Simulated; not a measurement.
# MoN (doublet): PBE, r2SCAN, PBE0, B3LYP, r2SCAN0, wB97M-V, B2PLYP, RPA-PBE over vertical spin and charge gaps, def2-SVP, part 2 of 3

The steps go on from the part before.

### Step 14. B3LYP, charge 0, doublet

File in.yaml:

```yaml
crystal:
  periodic: [false, false, false]
  atoms:
    - {symbol: Mo, position_ang: [0.000000, 0.000000, 0.000000]}
    - {symbol: N, position_ang: [0.000000, 0.000000, 1.601800]}
basis:
  gaussian: {orbitals: def2-SVP}
magnetization: {spin_polarized: true, initial_magnetization: 1}
hamiltonian: {xc: {name: B3LYP}}
```

Run with:

```bash
$ dft run in.yaml --threads 1 --pin off --events-out ev --progress --plain --max-ram 2393MiB
```

What it wrote, shortened:

```text
Functional definition: B3LYP
  name "B3LYP"
  cite "Stephens, Devlin, Chabalowski & Frisch, J. Phys. Chem. 98, 11623 (1994) doi:10.1021/j100096a001"
  cite "Becke, Phys. Rev. A 38, 3098 (1988) doi:10.1103/PhysRevA.38.3098"
  cite "Lee, Yang & Parr, Phys. Rev. B 37, 785 (1988) doi:10.1103/PhysRevB.37.785"
  cite "Vosko, Wilk & Nusair, Can. J. Phys. 58, 1200 (1980) doi:10.1139/p80-159"
[...]
469 factors; integrals over basis functions are off by at most 1.4e-3 eV
[...]
mean field -3342.09742904 eV, -122.8198151624 hartree, gradient 2.4e-6 eV, S^2 1.752349; 6 other end points of the search recorded, 0 dependent functions left out
reference -3342.09761115 eV, -122.8198218545 hartree; 11, 10 occupied and 34, 35 virtual orbitals, 469 factors
Total energy: -3342.09761115 eV, -122.8198218545 hartree
```

Run time: 9.5 s. Hardware: 1 thread of Arm Neoverse V1, shared host.

From the report: ⟨S²⟩ of the determinant 1.752 (pure doublet: 0.75). The determinant of B3LYP (⟨S²⟩ 1.75) is far from a pure spin state, so its energy mixes those of several spin states; that is harmless only where they are near-degenerate.

### Step 15. B3LYP, charge 0, quartet

in.yaml, as its differences from that of step 14:

```diff
@@ -7,3 +7,3 @@
   gaussian: {orbitals: def2-SVP}
-magnetization: {spin_polarized: true, initial_magnetization: 1}
+magnetization: {spin_polarized: true, initial_magnetization: 3}
 hamiltonian: {xc: {name: B3LYP}}
```

Same command.

What it wrote, shortened:

```text
Functional definition: B3LYP
  name "B3LYP"
  cite "Stephens, Devlin, Chabalowski & Frisch, J. Phys. Chem. 98, 11623 (1994) doi:10.1021/j100096a001"
  cite "Becke, Phys. Rev. A 38, 3098 (1988) doi:10.1103/PhysRevA.38.3098"
  cite "Lee, Yang & Parr, Phys. Rev. B 37, 785 (1988) doi:10.1103/PhysRevB.37.785"
  cite "Vosko, Wilk & Nusair, Can. J. Phys. 58, 1200 (1980) doi:10.1139/p80-159"
[...]
469 factors; integrals over basis functions are off by at most 1.4e-3 eV
[...]
mean field -3342.66936609 eV, -122.8408334610 hartree, gradient 6.4e-5 eV, S^2 3.794118; 0 other end points of the search recorded, 0 dependent functions left out
reference -3342.66954993 eV, -122.8408402171 hartree; 12, 9 occupied and 33, 36 virtual orbitals, 469 factors
Total energy: -3342.66954993 eV, -122.8408402171 hartree
```

It took 1.9 s on 1 thread of Arm Neoverse V1, shared host.

From the report: ⟨S²⟩ of the determinant 3.794 (pure quartet: 3.75).

From charge 0, doublet: -0.572 eV.

### Step 16. B3LYP, charge 1, singlet

in.yaml, as its differences from that of step 15:

```diff
@@ -7,3 +7,4 @@
   gaussian: {orbitals: def2-SVP}
-magnetization: {spin_polarized: true, initial_magnetization: 3}
+total_charge: 1
+magnetization: {spin_polarized: true, initial_magnetization: 0}
 hamiltonian: {xc: {name: B3LYP}}
```

Same command.

What it wrote, shortened:

```text
Functional definition: B3LYP
  name "B3LYP"
  cite "Stephens, Devlin, Chabalowski & Frisch, J. Phys. Chem. 98, 11623 (1994) doi:10.1021/j100096a001"
  cite "Becke, Phys. Rev. A 38, 3098 (1988) doi:10.1103/PhysRevA.38.3098"
  cite "Lee, Yang & Parr, Phys. Rev. B 37, 785 (1988) doi:10.1103/PhysRevB.37.785"
  cite "Vosko, Wilk & Nusair, Can. J. Phys. 58, 1200 (1980) doi:10.1139/p80-159"
[...]
469 factors; integrals over basis functions are off by at most 1.4e-3 eV
[...]
mean field -3334.77470160 eV, -122.5507098924 hartree, gradient 3.0e-5 eV, S^2 1.000962; 4 other end points of the search recorded, 0 dependent functions left out
reference -3334.77491484 eV, -122.5507177288 hartree; 10, 10 occupied and 35, 35 virtual orbitals, 469 factors
Total energy: -3334.77491484 eV, -122.5507177288 hartree
```

It took 4.5 s on 1 thread of Arm Neoverse V1, shared host.

From the report: ⟨S²⟩ of the determinant 1.001 (pure singlet: 0.00). The determinant of B3LYP (⟨S²⟩ 1.00) is far from a pure spin state, so its energy mixes those of several spin states; that is harmless only where they are near-degenerate.

From charge 0, doublet: +7.323 eV.

### Step 17. B3LYP, charge 1, triplet

in.yaml, as its differences from that of step 16:

```diff
@@ -8,3 +8,3 @@
 total_charge: 1
-magnetization: {spin_polarized: true, initial_magnetization: 0}
+magnetization: {spin_polarized: true, initial_magnetization: 2}
 hamiltonian: {xc: {name: B3LYP}}
```

The command is unchanged.

What it wrote, shortened:

```text
Functional definition: B3LYP
  name "B3LYP"
  cite "Stephens, Devlin, Chabalowski & Frisch, J. Phys. Chem. 98, 11623 (1994) doi:10.1021/j100096a001"
  cite "Becke, Phys. Rev. A 38, 3098 (1988) doi:10.1103/PhysRevA.38.3098"
  cite "Lee, Yang & Parr, Phys. Rev. B 37, 785 (1988) doi:10.1103/PhysRevB.37.785"
  cite "Vosko, Wilk & Nusair, Can. J. Phys. 58, 1200 (1980) doi:10.1139/p80-159"
[...]
469 factors; integrals over basis functions are off by at most 1.4e-3 eV
[...]
mean field -3335.06540395 eV, -122.5613930066 hartree, gradient 8.2e-5 eV, S^2 2.060391; 0 other end points of the search recorded, 0 dependent functions left out
reference -3335.06561858 eV, -122.5614008943 hartree; 11, 9 occupied and 34, 36 virtual orbitals, 469 factors
Total energy: -3335.06561858 eV, -122.5614008943 hartree
```

Wall time 1.8 s (1 thread of Arm Neoverse V1, shared host).

From the report: ⟨S²⟩ of the determinant 2.060 (pure triplet: 2.00).

From charge 0, doublet: +7.032 eV.

### Step 18. r2SCAN0, charge 0, doublet

File in.yaml:

```yaml
crystal:
  periodic: [false, false, false]
  atoms:
    - {symbol: Mo, position_ang: [0.000000, 0.000000, 0.000000]}
    - {symbol: N, position_ang: [0.000000, 0.000000, 1.601800]}
basis:
  gaussian: {orbitals: def2-SVP}
magnetization: {spin_polarized: true, initial_magnetization: 1}
hamiltonian: {xc: {name: r2SCAN0}}
```

The command is unchanged.

What it wrote, shortened:

```text
Functional definition: r2SCAN0
  name "r2SCAN0"
  cite "Bursch, Neugebauer, Ehlert & Grimme, J. Chem. Phys. 156, 134105 (2022) doi:10.1063/5.0086040"
  cite "Furness, Kaplan, Ning, Perdew & Sun, J. Phys. Chem. Lett. 11, 8208 (2020) doi:10.1021/acs.jpclett.0c02405"
  cite "Furness, Kaplan, Ning, Perdew & Sun, J. Phys. Chem. Lett. 11, 9248 (2020) doi:10.1021/acs.jpclett.0c03077"
  parent r2scan
[...]
469 factors; integrals over basis functions are off by at most 1.4e-3 eV
[...]
mean field -3339.84109795 eV, -122.7368965240 hartree, gradient 8.2e-6 eV, S^2 1.756566; 4 other end points of the search recorded, 0 dependent functions left out
reference -3339.84111674 eV, -122.7368972147 hartree; 11, 10 occupied and 34, 35 virtual orbitals, 469 factors
Total energy: -3339.84111674 eV, -122.7368972147 hartree
```

It took 21 s on 1 thread of Arm Neoverse V1, shared host.

From the report: ⟨S²⟩ of the determinant 1.757 (pure doublet: 0.75). The determinant of r2SCAN0 (⟨S²⟩ 1.76) is far from a pure spin state, so its energy mixes those of several spin states; that is harmless only where they are near-degenerate.

### Step 19. r2SCAN0, charge 1, triplet

in.yaml, as its differences from that of step 18:

```diff
@@ -7,3 +7,4 @@
   gaussian: {orbitals: def2-SVP}
-magnetization: {spin_polarized: true, initial_magnetization: 1}
+total_charge: 1
+magnetization: {spin_polarized: true, initial_magnetization: 2}
 hamiltonian: {xc: {name: r2SCAN0}}
```

Same command.

What it wrote, shortened:

```text
Functional definition: r2SCAN0
  name "r2SCAN0"
  cite "Bursch, Neugebauer, Ehlert & Grimme, J. Chem. Phys. 156, 134105 (2022) doi:10.1063/5.0086040"
  cite "Furness, Kaplan, Ning, Perdew & Sun, J. Phys. Chem. Lett. 11, 8208 (2020) doi:10.1021/acs.jpclett.0c02405"
  cite "Furness, Kaplan, Ning, Perdew & Sun, J. Phys. Chem. Lett. 11, 9248 (2020) doi:10.1021/acs.jpclett.0c03077"
  parent r2scan
[...]
469 factors; integrals over basis functions are off by at most 1.4e-3 eV
[...]
mean field -3332.94123107 eV, -122.4833310933 hartree, gradient 4.6e-6 eV, S^2 2.179825; 0 other end points of the search recorded, 0 dependent functions left out
reference -3332.94124648 eV, -122.4833316595 hartree; 11, 9 occupied and 34, 36 virtual orbitals, 469 factors
Total energy: -3332.94124648 eV, -122.4833316595 hartree
```

It took 3.8 s on 1 thread of Arm Neoverse V1, shared host.

From the report: ⟨S²⟩ of the determinant 2.180 (pure triplet: 2.00).

From charge 0, doublet: +6.900 eV.

### Step 20. wB97M-V, charge 0, doublet

File in.yaml:

```yaml
crystal:
  periodic: [false, false, false]
  atoms:
    - {symbol: Mo, position_ang: [0.000000, 0.000000, 0.000000]}
    - {symbol: N, position_ang: [0.000000, 0.000000, 1.601800]}
basis:
  gaussian: {orbitals: def2-SVP}
magnetization: {spin_polarized: true, initial_magnetization: 1}
hamiltonian: {xc: {name: wB97M-V}}
output: {orbitals: {seedname: orbitals}}
```

Same command.

What it wrote, shortened:

```text
Functional definition: wB97M-V
  name "wB97M-V"
  cite "Mardirossian & Head-Gordon, J. Chem. Phys. 144, 214110 (2016) doi:10.1063/1.4952647"
  cite "Becke, J. Chem. Phys. 107, 8554 (1997) doi:10.1063/1.475007"
  cite "Vydrov & Van Voorhis, J. Chem. Phys. 133, 244103 (2010) doi:10.1063/1.3521275"
  # Of w^i u^j: cxij and so on, Table III.
[...]
  gx(w, u) = 1 - cx + cx01*u + cx10*w
[...]
469 factors; integrals over basis functions are off by at most 1.4e-3 eV
110 factors; integrals over basis functions are off by at most 6.6e-5 eV
[...]
mean field -3338.36832242 eV, -122.6827730214 hartree, gradient 3.0e-6 eV, S^2 1.791677; 12 other end points of the search recorded, 0 dependent functions left out
reference -3338.36836256 eV, -122.6827744969 hartree; 11, 10 occupied and 34, 35 virtual orbitals, 469 factors
Total energy: -3338.36836256 eV, -122.6827744969 hartree
```

It took 40 s on 1 thread of Arm Neoverse V1, shared host.

From the report: ⟨S²⟩ of the determinant 1.792 (pure doublet: 0.75). The determinant of wB97M-V (⟨S²⟩ 1.79) is far from a pure spin state, so its energy mixes those of several spin states; that is harmless only where they are near-degenerate.

### Step 21. wB97M-V, charge 0, quartet

File in.yaml:

```yaml
crystal:
  periodic: [false, false, false]
  atoms:
    - {symbol: Mo, position_ang: [0.000000, 0.000000, 0.000000]}
    - {symbol: N, position_ang: [0.000000, 0.000000, 1.601800]}
basis:
  gaussian: {orbitals: def2-SVP}
magnetization: {spin_polarized: true, initial_magnetization: 3}
hamiltonian: {xc: {name: wB97M-V}}
output: {forces: true, orbitals: {seedname: orbitals}}
```

Launched as before.

What it wrote:

```text
Functional definition: wB97M-V
  name "wB97M-V"
  cite "Mardirossian & Head-Gordon, J. Chem. Phys. 144, 214110 (2016) doi:10.1063/1.4952647"
  cite "Becke, J. Chem. Phys. 107, 8554 (1997) doi:10.1063/1.475007"
  cite "Vydrov & Van Voorhis, J. Chem. Phys. 133, 244103 (2010) doi:10.1063/1.3521275"
  # Of w^i u^j: cxij and so on, Table III.
  parameter omega = 0.3/bohr
  parameter cx = 0.15
  parameter cx01 = 1.007
  parameter cx10 = 0.259
  parameter css00 = 0.443
  parameter css04 = -1.437
  parameter css10 = -4.535
  parameter css20 = -3.390
  parameter css43 = 4.278
  parameter cos00 = 1.000
  parameter cos10 = 1.358
  parameter cos20 = 2.924
  parameter cos21 = -8.812
  parameter cos60 = -1.390
  parameter cos61 = 9.142
  parameter b = 6.0
  parameter c = 0.01
  gx(w, u) = 1 - cx + cx01*u + cx10*w
  gss(w, u) = css00 + css04*u^4 + css10*w + css20*w^2 + css43*w^4*u^3
  gos(w, u) = cos00 + cos10*w + (cos20 + cos21*u)*w^2 + (cos60 + cos61*u)*w^6
  exchange = spin_sum(e_x_unif_sr(omega)*gx(b97_w, b97_u_x)) + cx*exact_x_sr(omega) + exact_x_lr(omega)
  correlation = spin_sum(e_c_pw_mod_same_spin*gss(b97_w, b97_u_same))
      + integral(e_c_pw_mod_opposite_spin*gos(b97_w_opposite, b97_u_opposite)) + vv10(b, c)
469 factors; integrals over basis functions are off by at most 1.4e-3 eV
110 factors; integrals over basis functions are off by at most 6.6e-5 eV
mean field evaluation 1: about -3332.1733 eV, gradient 4.0e1 eV
mean field evaluation 2: about -3304.3766 eV, gradient 8.9e1 eV
mean field evaluation 4: about -3338.6887 eV, gradient 1.9e0 eV
mean field evaluation 8: about -3338.8079 eV, gradient 2.4e-1 eV
mean field evaluation 16: about -3338.8122 eV, gradient 1.3e-3 eV
mean field -3338.81216314 eV, -122.6990838674 hartree, gradient 5.9e-5 eV, S^2 3.807460; 0 other end points of the search recorded, 0 dependent functions left out
the calculation of the forces begins
reference -3338.81220438 eV, -122.6990853826 hartree; 12, 9 occupied and 33, 36 virtual orbitals, 469 factors
Total energy: -3338.81220438 eV, -122.6990853826 hartree
Atom 0 at     0.000000     0.000000     0.000000 Å, force     0.000000    -0.000000    -0.227962 eV/Å
Atom 1 at     0.000000     0.000000     1.601800 Å, force     0.000000    -0.000000     0.227962 eV/Å
Dipole moment:     0.000000     0.000000    -0.648948 e Å
```

Wall time 11 s (1 thread of Arm Neoverse V1, shared host).

From the report: ⟨S²⟩ of the determinant 3.807 (pure quartet: 3.75).

From charge 0, doublet: -0.444 eV.

### Step 22. wB97M-V, charge 1, singlet

in.yaml, as its differences from that of step 21:

```diff
@@ -7,3 +7,4 @@
   gaussian: {orbitals: def2-SVP}
-magnetization: {spin_polarized: true, initial_magnetization: 3}
+total_charge: 1
+magnetization: {spin_polarized: true, initial_magnetization: 0}
 hamiltonian: {xc: {name: wB97M-V}}
```

The command is unchanged.

What it wrote:

```text
Functional definition: wB97M-V
  name "wB97M-V"
  cite "Mardirossian & Head-Gordon, J. Chem. Phys. 144, 214110 (2016) doi:10.1063/1.4952647"
  cite "Becke, J. Chem. Phys. 107, 8554 (1997) doi:10.1063/1.475007"
  cite "Vydrov & Van Voorhis, J. Chem. Phys. 133, 244103 (2010) doi:10.1063/1.3521275"
  # Of w^i u^j: cxij and so on, Table III.
  parameter omega = 0.3/bohr
  parameter cx = 0.15
  parameter cx01 = 1.007
  parameter cx10 = 0.259
  parameter css00 = 0.443
  parameter css04 = -1.437
  parameter css10 = -4.535
  parameter css20 = -3.390
  parameter css43 = 4.278
  parameter cos00 = 1.000
  parameter cos10 = 1.358
  parameter cos20 = 2.924
  parameter cos21 = -8.812
  parameter cos60 = -1.390
  parameter cos61 = 9.142
  parameter b = 6.0
  parameter c = 0.01
  gx(w, u) = 1 - cx + cx01*u + cx10*w
  gss(w, u) = css00 + css04*u^4 + css10*w + css20*w^2 + css43*w^4*u^3
  gos(w, u) = cos00 + cos10*w + (cos20 + cos21*u)*w^2 + (cos60 + cos61*u)*w^6
  exchange = spin_sum(e_x_unif_sr(omega)*gx(b97_w, b97_u_x)) + cx*exact_x_sr(omega) + exact_x_lr(omega)
  correlation = spin_sum(e_c_pw_mod_same_spin*gss(b97_w, b97_u_same))
      + integral(e_c_pw_mod_opposite_spin*gos(b97_w_opposite, b97_u_opposite)) + vv10(b, c)
469 factors; integrals over basis functions are off by at most 1.4e-3 eV
110 factors; integrals over basis functions are off by at most 6.6e-5 eV
mean field evaluation 1: about -3310.7799 eV, gradient 7.1e1 eV
mean field evaluation 2: about -3172.4991 eV, gradient 1.6e2 eV
mean field evaluation 4: about -3330.6612 eV, gradient 4.9e0 eV
mean field evaluation 8: about -3330.8036 eV, gradient 3.4e-1 eV
mean field evaluation 16: about -3330.8051 eV, gradient 2.8e-4 eV
mean field evaluation 32: about -3331.1709 eV, gradient 4.3e-5 eV
mean field -3331.17086505 eV, -122.4182713420 hartree, gradient 4.1e-5 eV, S^2 1.000767; 4 other end points of the search recorded, 0 dependent functions left out
the calculation of the forces begins
reference -3331.17092366 eV, -122.4182734958 hartree; 10, 10 occupied and 35, 35 virtual orbitals, 469 factors
Total energy: -3331.17092366 eV, -122.4182734958 hartree
Atom 0 at     0.000000     0.000000     0.000000 Å, force    -0.000000     0.000000     2.290372 eV/Å
Atom 1 at     0.000000     0.000000     1.601800 Å, force     0.000000     0.000000    -2.290372 eV/Å
Dipole moment:     0.000000     0.000000    -0.964883 e Å
```

It took 20 s on 1 thread of Arm Neoverse V1, shared host.

From the report: ⟨S²⟩ of the determinant 1.001 (pure singlet: 0.00). The determinant of wB97M-V (⟨S²⟩ 1.00) is far from a pure spin state, so its energy mixes those of several spin states; that is harmless only where they are near-degenerate.

From charge 0, doublet: +7.197 eV.

### Step 23. wB97M-V, charge 1, triplet

in.yaml, as its differences from that of step 22:

```diff
@@ -8,3 +8,3 @@
 total_charge: 1
-magnetization: {spin_polarized: true, initial_magnetization: 0}
+magnetization: {spin_polarized: true, initial_magnetization: 2}
 hamiltonian: {xc: {name: wB97M-V}}
```

Launched as before.

What it wrote:

```text
Functional definition: wB97M-V
  name "wB97M-V"
  cite "Mardirossian & Head-Gordon, J. Chem. Phys. 144, 214110 (2016) doi:10.1063/1.4952647"
  cite "Becke, J. Chem. Phys. 107, 8554 (1997) doi:10.1063/1.475007"
  cite "Vydrov & Van Voorhis, J. Chem. Phys. 133, 244103 (2010) doi:10.1063/1.3521275"
  # Of w^i u^j: cxij and so on, Table III.
  parameter omega = 0.3/bohr
  parameter cx = 0.15
  parameter cx01 = 1.007
  parameter cx10 = 0.259
  parameter css00 = 0.443
  parameter css04 = -1.437
  parameter css10 = -4.535
  parameter css20 = -3.390
  parameter css43 = 4.278
  parameter cos00 = 1.000
  parameter cos10 = 1.358
  parameter cos20 = 2.924
  parameter cos21 = -8.812
  parameter cos60 = -1.390
  parameter cos61 = 9.142
  parameter b = 6.0
  parameter c = 0.01
  gx(w, u) = 1 - cx + cx01*u + cx10*w
  gss(w, u) = css00 + css04*u^4 + css10*w + css20*w^2 + css43*w^4*u^3
  gos(w, u) = cos00 + cos10*w + (cos20 + cos21*u)*w^2 + (cos60 + cos61*u)*w^6
  exchange = spin_sum(e_x_unif_sr(omega)*gx(b97_w, b97_u_x)) + cx*exact_x_sr(omega) + exact_x_lr(omega)
  correlation = spin_sum(e_c_pw_mod_same_spin*gss(b97_w, b97_u_same))
      + integral(e_c_pw_mod_opposite_spin*gos(b97_w_opposite, b97_u_opposite)) + vv10(b, c)
469 factors; integrals over basis functions are off by at most 1.4e-3 eV
110 factors; integrals over basis functions are off by at most 6.6e-5 eV
mean field evaluation 1: about -3311.6848 eV, gradient 7.0e1 eV
mean field evaluation 2: about -3204.8187 eV, gradient 1.5e2 eV
mean field evaluation 4: about -3331.4290 eV, gradient 4.4e0 eV
mean field evaluation 8: about -3331.5868 eV, gradient 4.5e-1 eV
mean field evaluation 16: about -3331.5998 eV, gradient 1.8e-3 eV
mean field -3331.59976608 eV, -122.4340331642 hartree, gradient 3.5e-5 eV, S^2 2.065902; 0 other end points of the search recorded, 0 dependent functions left out
the calculation of the forces begins
reference -3331.59982501 eV, -122.4340353298 hartree; 11, 9 occupied and 34, 36 virtual orbitals, 469 factors
Total energy: -3331.59982501 eV, -122.4340353298 hartree
Atom 0 at     0.000000     0.000000     0.000000 Å, force    -0.000000     0.000000     1.791742 eV/Å
Atom 1 at     0.000000     0.000000     1.601800 Å, force     0.000000     0.000000    -1.791742 eV/Å
Dipole moment:     0.000000     0.000000    -0.963442 e Å
```

It took 9.5 s on 1 thread of Arm Neoverse V1, shared host.

From the report: ⟨S²⟩ of the determinant 2.066 (pure triplet: 2.00).

From charge 0, doublet: +6.769 eV.

### Step 24. B2PLYP, charge 0, doublet

File in.yaml:

```yaml
crystal:
  periodic: [false, false, false]
  atoms:
    - {symbol: Mo, position_ang: [0.000000, 0.000000, 0.000000]}
    - {symbol: N, position_ang: [0.000000, 0.000000, 1.601800]}
basis:
  gaussian: {orbitals: def2-SVP}
magnetization: {spin_polarized: true, initial_magnetization: 1}
hamiltonian: {xc: {name: B2PLYP}}
correlation: {electrons: outside_noble_gas}
```

Same command.

What it wrote, shortened:

```text
Functional definition: B2PLYP
  name "B2PLYP"
  cite "Grimme, J. Chem. Phys. 124, 034108 (2006) doi:10.1063/1.2148954"
  cite "Becke, Phys. Rev. A 38, 3098 (1988) doi:10.1103/PhysRevA.38.3098"
  cite "Lee, Yang & Parr, Phys. Rev. B 37, 785 (1988) doi:10.1103/PhysRevB.37.785"
[...]
469 factors; integrals over basis functions are off by at most 1.4e-3 eV
[...]
mean field -3331.87751000 eV, -122.4442400648 hartree, gradient 2.4e-6 eV, S^2 1.756616; 8 other end points of the search recorded, 0 dependent functions left out
5 core orbitals not correlated: weight in the atoms' cores, before any rotation towards them, 0.985 or more for the frozen orbitals, at most 0.011 for the correlated occupied ones
reference -3331.87762458 eV, -122.4442442756 hartree; 6, 5 occupied and 34, 35 virtual orbitals, 469 factors
second order -13.18213854 eV of doubles, -0.00000000 eV of singles
Total energy: -3335.43680199 eV, -122.5750416327 hartree
```

Run time: 11 s. Hardware: 1 thread of Arm Neoverse V1, shared host.

From the report: ⟨S²⟩ of the determinant 1.757 (pure doublet: 0.75). The determinant of B2PLYP (⟨S²⟩ 1.76) is far from a pure spin state, so its energy mixes those of several spin states; that is harmless only where they are near-degenerate.

### Step 25. B2PLYP, charge 0, quartet

in.yaml, as its differences from that of step 24:

```diff
@@ -7,3 +7,3 @@
   gaussian: {orbitals: def2-SVP}
-magnetization: {spin_polarized: true, initial_magnetization: 1}
+magnetization: {spin_polarized: true, initial_magnetization: 3}
 hamiltonian: {xc: {name: B2PLYP}}
```

Launched as before.

What it wrote, shortened:

```text
Functional definition: B2PLYP
  name "B2PLYP"
  cite "Grimme, J. Chem. Phys. 124, 034108 (2006) doi:10.1063/1.2148954"
  cite "Becke, Phys. Rev. A 38, 3098 (1988) doi:10.1103/PhysRevA.38.3098"
  cite "Lee, Yang & Parr, Phys. Rev. B 37, 785 (1988) doi:10.1103/PhysRevB.37.785"
[...]
469 factors; integrals over basis functions are off by at most 1.4e-3 eV
[...]
mean field -3332.57593404 eV, -122.4699066749 hartree, gradient 5.1e-6 eV, S^2 3.905284; 1 other end points of the search recorded, 0 dependent functions left out
5 core orbitals not correlated: weight in the atoms' cores, before any rotation towards them, 0.982 or more for the frozen orbitals, at most 0.013 for the correlated occupied ones
reference -3332.57605022 eV, -122.4699109445 hartree; 7, 4 occupied and 33, 36 virtual orbitals, 469 factors
second order -12.28099148 eV of doubles, -0.00000000 eV of singles
Total energy: -3335.89191792 eV, -122.5917668349 hartree
```

Wall time 3.1 s (1 thread of Arm Neoverse V1, shared host).

From the report: ⟨S²⟩ of the determinant 3.905 (pure quartet: 3.75).

From charge 0, doublet: -0.455 eV.

(Part 2 of 3 ends here.)
